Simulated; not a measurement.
# SiC: a relaxation

Aim: relax the cell and atoms of SiC.

Method: DFT LDA, scalar-relativistic, plane waves, PAW.

3 further runs of the same task are left out: 3 set aside as unsound or not needed.

**The experiment to reproduce.**

“On-Demand CMOS-Compatible Fabrication of Ultrathin Self-Aligned SiC Nanowire Arrays”, 2018, pmc:6267454 quotes, for a powder of SiC: lattice constant a 4.3589 Å.

The runs below are set against these values where they give the same quantity.

### Step 1. The starting structure

The structure is cubic, space group F-43m (No. 216). Conventional cell: a = 4.354 Å, b = 4.354 Å, c = 4.354 Å, α = 90.00°, β = 90.00°, γ = 90.00°. Around Si (site symmetry -43m) lie 4 C at 1.89 Å. C (site symmetry -43m) is surrounded by 4 Si at 1.89 Å.

As a file:

```
Si C
1.0
     0.00000    2.17700    2.17700
     2.17700    0.00000    2.17700
     2.17700    2.17700    0.00000
Si C
1 1
Direct
  0.75000 0.75000 0.75000
  0.00000 0.00000 0.00000
```

The structure comes from the Materials Project (structure only).

### Step 2. Quick check of gap, pressure and forces

The input, input.yaml:

```yaml
crystal:
  lattice:
    - [0.0, 2.17699662, 2.17699662]
    - [2.17699662, 0.0, 2.17699662]
    - [2.17699662, 2.17699662, 0.0]
  atoms:
    - { symbol: Si, position: [0.75, 0.75, 0.75] }
    - { symbol: C, position: [0.0, 0.0, 0.0] }
basis:
  ecutwfc: 420
kpoints:
  mp_grid: { grid: [8, 8, 8] }
hamiltonian:
  xc: lda
scf:
  occupations: { method: gaussian, width: 0.1 }
output:
  forces: true
  stress: true
  eigenvalues: true
```

Run with:

```
$ dft run input.yaml --threads 4 --pin off --max-ram 8192MiB --backend cpu --events-out ev --progress --plain --runs-dir out
```

Log, shortened:

```text
Warning: RAYON_NUM_THREADS=4 ignored (pool sized by the plan → 4); use --threads N
[...]
Pseudopotentials: kind: paw
Pseudopotential: Si, paw, valence charge 4, recommended cutoff 420 eV (normal), Si.paw
Pseudopotential: C, paw, valence charge 4, recommended cutoff 420 eV (normal), C.paw
Functional definition: SPW92
[...]
Crystal: 2 atoms, lattice volume = 20.635 Å³
Basis set: ecut = 420 eV, 411 PW (Γ)
Bands: 8, of which v1, the nominal top of the filled ones, is band 4 counted from 1 (3 counted from 0)
Symmetry: 24 space group operations
Space group: F-43m (ITA 216), of the structure as read, at distance tolerance 2.7e-5 Å
k-points: 29 of 512 (time reversal used)
[...]
SCF iter   1: F=—  HF=-852.198960 eV  |F-HF|=—  |Δ(HF+E_count)|=         —  Δρ=7.60e-3  dr2=1.23e-2  ethr=1.77e-3  ⟨swp⟩=5.3  Hψ=1871  notcnv=0
[...]
SCF iter   6: F=-852.195230 eV  HF=-852.195230 eV  |F-HF|=6.58e-11  |Δ(HF+E_count)|=   6.01e-9  Δρ=1.53e-6  dr2=1.69e-10  ethr=1.97e-10  ⟨swp⟩=2.0  Hψ=753  notcnv=0
[...]
SCF converged after 6 iterations
Free energy (F): -852.195230 eV
[...]
E sigma→0 (E₀):  -852.195230 eV
Fermi energy:    9.936622 eV
[...]
--- Forces (eV/Å), atoms counted from 1 ---
  atom   1  Si     0.00000000    -0.00000000     0.00000000
  atom   2  C     -0.00000000     0.00000000     0.00000000
[...]
--- Stress (GPa, compression-positive) ---
       -3.836255      -0.000000      -0.000000
       -0.000000      -3.836255       0.000000
       -0.000000       0.000000      -3.836255
  P = ⅓ Tr σ = -3.8363 GPa (-38.363 kbar)
--- Band table (eV; the first three rows and the last of 29) ---
  k-point 0: bands = ["-6.0612", "9.2796", "9.2796", "9.2796", "15.5788", "16.4969", "16.4969", "16.4969"]
[...]
```

Run time: 0.36 s. Hardware: 4 threads of Arm Neoverse V1, shared host; peak memory 0.26 GiB.

Read-out: pressure -3.8 GPa, largest force 0.00 eV/Å, gap on this mesh 1.31 eV. The gap decides the next run's mesh: 10×10×10 points and a smearing of 0.02 eV.

### Step 3. The relaxation

Edit input.yaml of step 2 so:

```diff
@@ -11,3 +11,3 @@
 kpoints:
-  mp_grid: { grid: [8, 8, 8] }
+  mp_grid: { grid: [10, 10, 10] }
 hamiltonian:
@@ -15,3 +15,3 @@
 scf:
-  occupations: { method: gaussian, width: 0.1 }
+  occupations: { method: gaussian, width: 0.02 }
 output:
@@ -20 +20,6 @@
   eigenvalues: true
+relax:
+  adjacent_minimum: "off"
+  f_tol: 0.005
+  max_steps: 80
+  cell: { stress_tol: 0.05 }
```

Run with:

```
$ dft run input.yaml --threads 4 --pin off --max-ram 8192MiB --backend cpu --events-out ev --progress --plain --runs-dir out
```

Log:

```text
Warning: RAYON_NUM_THREADS=4 ignored (pool sized by the plan → 4); use --threads N
Engine: dft, aarch64-unknown-linux-gnu
[... 4 set-up lines as earlier in the session ...]
  exchange = slater_x
  correlation = pw_c
Crystal: 2 atoms, lattice volume = 20.635 Å³
Basis set: ecut = 420 eV, 411 PW (Γ)
Bands: 8, of which v1, the nominal top of the filled ones, is band 4 counted from 1 (3 counted from 0)
[... 2 set-up lines as earlier in the session ...]
k-points: 47 of 1000 (time reversal used)
Non-local potential: Si, projectors of the file, l = 0: 2, l = 1: 2, l = 2: 2
Non-local potential: C, projectors of the file, l = 0: 2, l = 1: 2, l = 2: 1
PAW form: soft (Blöchl's): semilocal exchange-correlation on the pseudo side does not see the compensation charge
PAW frozen core: Si, regenerated for the run's functional, and the local potential with it (the file was generated under x = pbe(κ = 0.804, μ = 0.2195149727645171), c = pbe(β = 0.06672455060314922))
PAW frozen core: C, regenerated for the run's functional, and the local potential with it (the file was generated under x = pbe(κ = 0.804, μ = 0.2195149727645171), c = pbe(β = 0.06672455060314922))
PAW one-centre angular grid: Si, 110 points (default); XC on 64 Gauss nodes
PAW one-centre angular grid: C, 110 points (default); XC on 64 Gauss nodes
Initial density: superposition of atomic densities (neutral atoms: chi_scale 0, normalization atom), corrected by the library's trained network
Initial wavefunctions: pseudopotential atomic-orbital guess
Functional: x = slater, c = lda
SCF iter   1: F=—  HF=-852.200071 eV  |F-HF|=—  |Δ(HF+E_count)|=         —  Δρ=7.65e-3  dr2=1.25e-2  ethr=1.77e-3  ⟨swp⟩=6.2  Hψ=3179  notcnv=0
preconditioner: auto → none  [insulator: Δε(μ)=1.240 eV  Ē_g=13.909 eV  σ=0.020 eV  W_gap=1.00  n_scr=0 (ndim 8)  ℏωp=23.1 eV  f_vac=0.000  D(μ)=0.00/eV (n_scr^D=0)  ε∞_Penn≈3.8]
SCF iter   2: F=—  HF=-852.196711 eV  |F-HF|=—  |Δ(HF+E_count)|=   3.36e-3  Δρ=3.54e-3  dr2=1.28e-3  ethr=1.57e-4  ⟨swp⟩=2.3  Hψ=974  notcnv=0
SCF iter   3: F=—  HF=-852.196368 eV  |F-HF|=—  |Δ(HF+E_count)|=   3.43e-4  Δρ=1.47e-3  dr2=1.77e-4  ethr=1.59e-5  ⟨swp⟩=2.4  Hψ=702  notcnv=0
SCF iter   4: F=—  HF=-852.196324 eV  |F-HF|=—  |Δ(HF+E_count)|=   4.33e-5  Δρ=2.47e-4  dr2=5.44e-6  ethr=2.21e-6  ⟨swp⟩=1.0  Hψ=376  notcnv=0
SCF iter   5: F=—  HF=-852.196325 eV  |F-HF|=—  |Δ(HF+E_count)|=   6.93e-7  Δρ=1.23e-5  dr2=1.32e-8  ethr=6.80e-8  ⟨swp⟩=1.7  Hψ=482  notcnv=0
SCF iter   6: F=-852.196325 eV  HF=-852.196325 eV  |F-HF|=6.12e-11  |Δ(HF+E_count)|=   5.66e-9  Δρ=1.58e-6  dr2=1.88e-10  ethr=1.64e-10  ⟨swp⟩=1.9  Hψ=1219  notcnv=0
SCF 1 converged in 6 iterations: F = -852.196325 eV  dr2 = 1.88e-10
relax step   1: F+E_penalty+E_count = -852.19632518 eV  Δ(F+E_penalty+E_count) = +0.000e0 eV  max|allowed force component| = 4.071e-16 eV/Å  Δτ_max = 0.0000 Å  P = -3.835 GPa  Ω = 20.635 Å³  (6 SCF iters, dr2 threshold 1.00e-7 eV, accepted)
Crystal: 2 atoms, lattice volume = 20.448 Å³
Initial density: handed on by an earlier stage of this run
Initial wavefunctions: those handed on with the density
iter 1 solved again at ethr=1.83e-5 eV; its pass at ethr=3.10e-3 eV (dr2=1.46e-3 eV) is discarded
SCF iter   1: F=—  HF=-852.200562 eV  |F-HF|=—  |Δ(HF+E_count)|=         —  Δρ=2.40e-3  dr2=1.43e-3  ethr=1.83e-5  ⟨swp⟩=1.0  Hψ=3128  notcnv=0
preconditioner: auto → none  [insulator: Δε(μ)=1.340 eV  Ē_g=14.033 eV  σ=0.020 eV  W_gap=1.00  n_scr=0 (ndim 8)  ℏωp=23.2 eV  f_vac=0.000  D(μ)=0.00/eV (n_scr^D=0)  ε∞_Penn≈3.7]
SCF iter   2: F=—  HF=-852.200117 eV  |F-HF|=—  |Δ(HF+E_count)|=   4.45e-4  Δρ=6.52e-4  dr2=7.63e-5  ethr=1.79e-5  ⟨swp⟩=2.4  Hψ=724  notcnv=0
SCF iter   3: F=—  HF=-852.200091 eV  |F-HF|=—  |Δ(HF+E_count)|=   2.59e-5  Δρ=1.67e-4  dr2=5.06e-6  ethr=9.53e-7  ⟨swp⟩=2.6  Hψ=542  notcnv=0
SCF iter   4: F=-852.200089 eV  HF=-852.200089 eV  |F-HF|=4.88e-9  |Δ(HF+E_count)|=   2.10e-6  Δρ=1.96e-5  dr2=4.49e-8  ethr=2.50e-9  ⟨swp⟩=3.1  Hψ=1549  notcnv=0
SCF 2 converged in 4 iterations: F = -852.200089 eV  dr2 = 4.49e-8
relax step   2: F+E_penalty+E_count = -852.20008931 eV  Δ(F+E_penalty+E_count) = -3.764e-3 eV  max|allowed force component| = 7.401e-17 eV/Å  Δτ_max = 0.0000 Å  P = -1.814 GPa  Ω = 20.448 Å³  energy of the carried Pulay correction = +4.618e-4 eV  (4 SCF iters, dr2 threshold 2.00e-7 eV, accepted)
Crystal: 2 atoms, lattice volume = 20.283 Å³
iter 1 solved again at ethr=1.46e-5 eV; its pass at ethr=3.10e-3 eV (dr2=1.17e-3 eV) is discarded
SCF iter   1: F=—  HF=-852.201796 eV  |F-HF|=—  |Δ(HF+E_count)|=         —  Δρ=2.16e-3  dr2=1.15e-3  ethr=1.46e-5  ⟨swp⟩=1.0  Hψ=3128  notcnv=0
preconditioner: auto → none  [insulator: Δε(μ)=1.329 eV  Ē_g=14.106 eV  σ=0.020 eV  W_gap=1.00  n_scr=0 (ndim 8)  ℏωp=23.3 eV  f_vac=0.000  D(μ)=0.00/eV (n_scr^D=0)  ε∞_Penn≈3.7]
SCF iter   2: F=—  HF=-852.201438 eV  |F-HF|=—  |Δ(HF+E_count)|=   3.58e-4  Δρ=5.82e-4  dr2=5.90e-5  ethr=1.44e-5  ⟨swp⟩=2.4  Hψ=722  notcnv=0
SCF iter   3: F=—  HF=-852.201419 eV  |F-HF|=—  |Δ(HF+E_count)|=   1.91e-5  Δρ=1.53e-4  dr2=4.12e-6  ethr=7.38e-7  ⟨swp⟩=2.6  Hψ=542  notcnv=0
SCF iter   4: F=-852.201417 eV  HF=-852.201417 eV  |F-HF|=3.54e-9  |Δ(HF+E_count)|=   1.69e-6  Δρ=1.83e-5  dr2=3.86e-8  ethr=2.50e-9  ⟨swp⟩=3.1  Hψ=1482  notcnv=0
SCF 3 converged in 4 iterations: F = -852.201417 eV  dr2 = 3.86e-8
relax step   3: F+E_penalty+E_count = -852.20141684 eV  Δ(F+E_penalty+E_count) = -1.328e-3 eV  max|allowed force component| = 1.665e-16 eV/Å  Δτ_max = 0.0000 Å  P = +0.044 GPa  Ω = 20.283 Å³  energy of the carried Pulay correction = +8.729e-4 eV  (4 SCF iters, dr2 threshold 2.00e-7 eV, accepted)
Initial wavefunctions: pseudopotential atomic-orbital guess (no wavefunctions were taken with the density)
iter 1 solved again at ethr=1.49e-7 eV; its pass at ethr=3.10e-3 eV (dr2=1.19e-5 eV) is discarded
SCF iter   1: F=—  HF=-852.200544 eV  |F-HF|=—  |Δ(HF+E_count)|=         —  Δρ=9.59e-5  dr2=3.31e-7  ethr=1.49e-7  ⟨swp⟩=2.9  Hψ=4202  notcnv=0
preconditioner: auto → none  [insulator: Δε(μ)=1.300 eV  Ē_g=14.097 eV  σ=0.020 eV  W_gap=1.00  n_scr=0 (ndim 8)  ℏωp=23.3 eV  f_vac=0.000  D(μ)=0.00/eV (n_scr^D=0)  ε∞_Penn≈3.7]
SCF iter   2: F=—  HF=-852.200545 eV  |F-HF|=—  |Δ(HF+E_count)|=   6.06e-7  Δρ=4.55e-5  dr2=7.22e-8  ethr=4.13e-9  ⟨swp⟩=2.1  Hψ=544  notcnv=0
SCF iter   3: F=—  HF=-852.200545 eV  |F-HF|=—  |Δ(HF+E_count)|=   2.89e-8  Δρ=1.24e-5  dr2=1.34e-8  ethr=9.02e-10  ⟨swp⟩=2.0  Hψ=543  notcnv=0
SCF iter   4: F=—  HF=-852.200545 eV  |F-HF|=—  |Δ(HF+E_count)|=   1.95e-9  Δρ=1.02e-6  dr2=4.38e-11  ethr=1.67e-10  ⟨swp⟩=2.6  Hψ=548  notcnv=0
SCF iter   5: F=-852.200545 eV  HF=-852.200545 eV  |F-HF|=0.00e0  |Δ(HF+E_count)|=  4.38e-11  Δρ=4.14e-8  dr2=2.72e-13  ethr=1.00e-12  ⟨swp⟩=5.0  Hψ=1309  notcnv=0
SCF 4 converged in 5 iterations: F = -852.200545 eV  dr2 = 2.72e-13
relax step   4: F+E_penalty+E_count = -852.20054504 eV  Δ(F+E_penalty+E_count) = +8.718e-4 eV  max|allowed force component| = 2.035e-16 eV/Å  Δτ_max = 0.0000 Å  P = -0.023 GPa  Ω = 20.283 Å³  stress off target by 2.31e-2 GPa  SCF on the basis re-selected at this cell (its energy is not comparable with the rows above)  (5 SCF iters)
basis re-selected at this cell: Δ(F+E_penalty+E_count) = +8.718e-4 eV, ΔP = -0.067 GPa vs the last step (what re-selecting the basis moved, of the pressure what is left beyond the Pulay correction that the steps carried, after the strain that the cell walked since its last selection, with what the two solves' SCF thresholds leave and, on support functions, any second-order correction that the steps lacked; it is no measure of the basis error at this ecutwfc). This SCF's stress stands 2.31e-2 GPa from its target on what of the cell is left free (relax.cell.stress_tol is 5.00e-2 GPa) and its largest allowed force component is 2.04e-16 eV/Å (relax.f_tol is 5.00e-3 eV/Å): within both
SCF converged after 5 iterations
Free energy (F): -852.200545 eV
Harris-Foulkes:  -852.200545 eV  (|F-HF|=0.00e0)
Internal energy: -852.200545 eV  (E = F + TS)
E sigma→0 (E₀):  -852.200545 eV
Fermi energy:    10.146162 eV
--- Per-component energies (eV) ---
  E_band       = 28.646276
  E_kinetic    = 136.792180
  E_local      = -105.062449  (includes V_loc(G=0)·N_el)
  E_nonlocal   = 54.182843
  E_hartree    = 31.579968
  E_xc         = -105.071778
  E_vxc        = -109.832424  (∫ρ·V_xc dr)
  E_paw        = -578.084491  (= ΣΔE_a)
  E_vpaw       = -10.593823  (= ΣTr[D̂ρ^β])
  E_aug_tail   = 0.000016  (compensation charges beyond the density's cutoff)
  E_ewald      = -286.683998
  E_core_change = 0.147163  (= ΣΔE_core)
  E_smearing   = -0.000000  (= −TS)
  E_closure    = 0.000000  (closes the sum)
  Σ components = -852.200545   (vs F -852.200545, Δ=0.00e0)
--- Forces (eV/Å), atoms counted from 1 ---
  atom   1  Si     0.00000000    -0.00000000     0.00000000
  atom   2  C     -0.00000000     0.00000000    -0.00000000
  max |Σ_I F_I| component: 3.70e-17 eV/Å
--- Stress (GPa, compression-positive) ---
       -0.023055      -0.000000      -0.000000
       -0.000000      -0.023055       0.000000
       -0.000000      -0.000000      -0.023055
  P = ⅓ Tr σ = -0.0231 GPa (-0.231 kbar)
--- Band table (eV; the first three rows and the last of 47) ---
  k-point 0: bands = ["-5.9796", "9.4959", "9.4959", "9.4959", "15.9978", "16.8330", "16.8330", "16.8330"]
  k-point 1: bands = ["-5.7805", "8.4954", "9.3615", "9.3615", "16.1798", "17.0780", "17.0780", "17.1592"]
  k-point 2: bands = ["-5.1912", "6.3664", "9.0519", "9.0519", "15.8264", "17.4334", "17.4334", "18.3735"]
  k-point 46: bands = ["-0.5556", "2.3106", "4.5923", "4.8289", "14.1456", "17.5560", "19.6013", "20.7224"]
--- Relaxed structure (3 steps of the walk, 3 accepted, 1 SCFs on fresh bases) ---
  F+E_penalty+E_count = -852.20054504 eV   max|allowed force component| = 2.035e-16 eV/Å   (the final SCF, on the basis selected at the relaxed cell)
  cell:  # Å, volume = 20.2832 Å³
    - [-6.623983642764268e-34, 2.1645570086833117, 2.1645570086833117]
    - [2.1645570086833117, -7.3882894476986025e-34, 2.1645570086833117]
    - [2.1645570086833117, 2.1645570086833117, 9.426438260856843e-34]
  atoms:
    - { symbol: Si, position: [0.7499999999999998, 0.7499999999999998, 0.7499999999999998] }
    - { symbol: C, position: [2.7646028574036605e-34, -2.838325600267758e-34, -4.533948686142002e-34] }
```

It took 1.7 s on 4 threads of Arm Neoverse V1, shared host; peak memory 0.28 GiB.

The steps of the relaxation:

| step | energy from step 1 (eV/cell) | largest force component (eV/Å) | pressure (GPa) | volume (Å³) |
| --- | --- | --- | --- | --- |
| 1 | 0.0000 | 0.0000 | -3.84 | 20.63 |
| 2 | -0.0038 | 0.0000 | -1.81 | 20.45 |
| 3 | -0.0051 | 0.0000 | 0.04 | 20.28 |
| 4 | -0.0042 | 0.0000 | -0.02 | 20.28 |

Step 1 is the start. Step 4 repeats the geometry before it on a plane-wave basis chosen anew for that cell, so its energy need not be comparable with the rows above.

Lengths and angles in the start's conventional setting:

|  | before | after | change |
| --- | --- | --- | --- |
| a (Å) | 4.354 | 4.329 | -0.6 % |
| b (Å) | 4.354 | 4.329 | -0.6 % |
| c (Å) | 4.354 | 4.329 | -0.6 % |
| volume (Å³/atom) | 10.32 | 10.14 | -1.7 % |
| shortest distance (Å) | 1.885 | 1.875 | -0.6 % |
| space group (0.01 Å) | F-43m | F-43m | same |

The run keeps the 24 symmetry operations of the start, so it could not have lowered the symmetry.

### Step 4. Variant: ecutwfc 22.0 Ry, mp_grid.grid [15, 15, 15]

The input, input.yaml:

```yaml
crystal:
  lattice:
    - [0.0, 2.1645570087, 2.1645570087]
    - [2.1645570087, 0.0, 2.1645570087]
    - [2.1645570087, 2.1645570087, 0.0]
  atoms:
    - { symbol: Si, position: [0.75, 0.75, 0.75] }
    - { symbol: C, position: [0.0, 0.0, 0.0] }
basis:
  ecutwfc: "22.0 Ry"
kpoints:
  mp_grid: { grid: [15, 15, 15] }
hamiltonian:
  xc: lda
scf:
  occupations: { method: gaussian, width: 0.02 }
output:
  forces: true
  eigenvalues: true
  stress: true
```

Run with:

```
$ dft run input.yaml --threads 4 --pin off --max-ram 8192MiB --backend cpu --events-out ev --progress --plain --runs-dir out
```

Log, shortened:

```text
Warning: basis.ecutwfc = 299.325248705868 eV is below the records' recommended 420 eV, and the density's cutoff is lower with it unless basis.ecutrho_ratio is high enough to keep the records' density cutoff: compare with a run at a higher cutoff
Warning: RAYON_NUM_THREADS=4 ignored (pool sized by the plan → 4); use --threads N
[...]
[... 4 set-up lines as earlier in the session ...]
[...]
Crystal: 2 atoms, lattice volume = 20.283 Å³
Basis set: ecut = 299.325248705868 eV, 259 PW (Γ)
Bands: 8, of which v1, the nominal top of the filled ones, is band 4 counted from 1 (3 counted from 0)
[... 2 set-up lines as earlier in the session ...]
k-points: 120 of 3375 (time reversal used)
[...]
SCF iter   1: F=—  HF=-852.039363 eV  |F-HF|=—  |Δ(HF+E_count)|=         —  Δρ=1.02e-2  dr2=1.97e-2  ethr=1.77e-3  ⟨swp⟩=6.1  Hψ=8055  notcnv=0
[...]
SCF iter   6: F=-852.034285 eV  HF=-852.034285 eV  |F-HF|=1.36e-12  |Δ(HF+E_count)|=  7.10e-10  Δρ=1.12e-6  dr2=9.67e-11  ethr=4.47e-11  ⟨swp⟩=1.5  Hψ=2880  notcnv=0
[...]
SCF converged after 6 iterations
Free energy (F): -852.034285 eV
[...]
E sigma→0 (E₀):  -852.034285 eV
Fermi energy:    10.180083 eV
[...]
--- Forces (eV/Å), atoms counted from 1 ---
  atom   1  Si     0.00000000    -0.00000000     0.00000000
  atom   2  C     -0.00000000     0.00000000    -0.00000000
[...]
--- Stress (GPa, compression-positive) ---
        0.239512      -0.000000       0.000000
        0.000000       0.239512       0.000000
       -0.000000       0.000000       0.239512
  P = ⅓ Tr σ = 0.2395 GPa (2.395 kbar)
--- Band table (eV; the first three rows and the last of 120) ---
  k-point 0: bands = ["-5.9919", "9.5066", "9.5066", "9.5066", "15.9675", "16.8436", "16.8436", "16.8436"]
[...]
```

Run time: 0.55 s. Hardware: 4 threads of Arm Neoverse V1, shared host; peak memory 0.26 GiB.

| run | ending | energy change | pressure (GPa) | gap (eV) | force (eV/Å) | cycles | time |
| --- | --- | --- | --- | --- | --- | --- | --- |
| step 3 | converged | 0 | 0.0 | 1.30 | 0.00 | - | 1.7 s |
| variant | converged | +83.1 meV/atom | 0.2 | 1.35 | 0.00 | 6 | 0.55 s |

Changing the cutoff and k-point mesh moves the energy by +83.1 meV/atom, and the gap on the mesh goes from 1.30 to 1.35 eV. More than one kind of setting changed, and this run alone doesn't tell their shares apart. A gap read on a mesh depends on which points the mesh holds, and a coarse mesh shifts the density too. The log warns that the cutoff is under what these potentials recommend, so the shift holds truncation error. The variant is not converged in its settings.

### Step 5. What came out

| quantity | value |
| --- | --- |
| relaxed cell (conventional) | a = 4.329 Å, b = 4.329 Å, c = 4.329 Å, α = 90.00°, β = 90.00°, γ = 90.00° |
| space group (0.01 Å) | F-43m (No. 216) |
| volume | 10.14 Å³/atom |
| formation energy (elements from runs with the same settings, not shown) | -0.28 eV/atom |
| energy, smearing taken to zero | -426.1003 eV/atom |
| gap on the mesh | 1.30 eV |
| remaining pressure | -0.02 GPa |
| step 4, run with ecutwfc 22.0 Ry, mp_grid.grid [15, 15, 15] (against step 3) | +83.1 meV/atom; the gap on the mesh goes from 1.30 to 1.35 eV |

In words: Relaxation lowered the volume by 1.7 %. Measured lattice constant a of SiC: 4.3589 Å (powder; quoted in “On-Demand CMOS-Compatible Fabrication of Ultrathin Self-Aligned SiC Nanowire Arrays”, 2018, pmc:6267454). This calculation gives 4.329 Å (-0.7 %). That is the cell relaxed with LDA, without thermal expansion or zero-point motion. The mesh shows a gap of 1.30 eV. 

The gaps are Kohn-Sham values of a semilocal functional, not quasiparticle or optical gaps. Such gaps usually fall short of the measured ones.
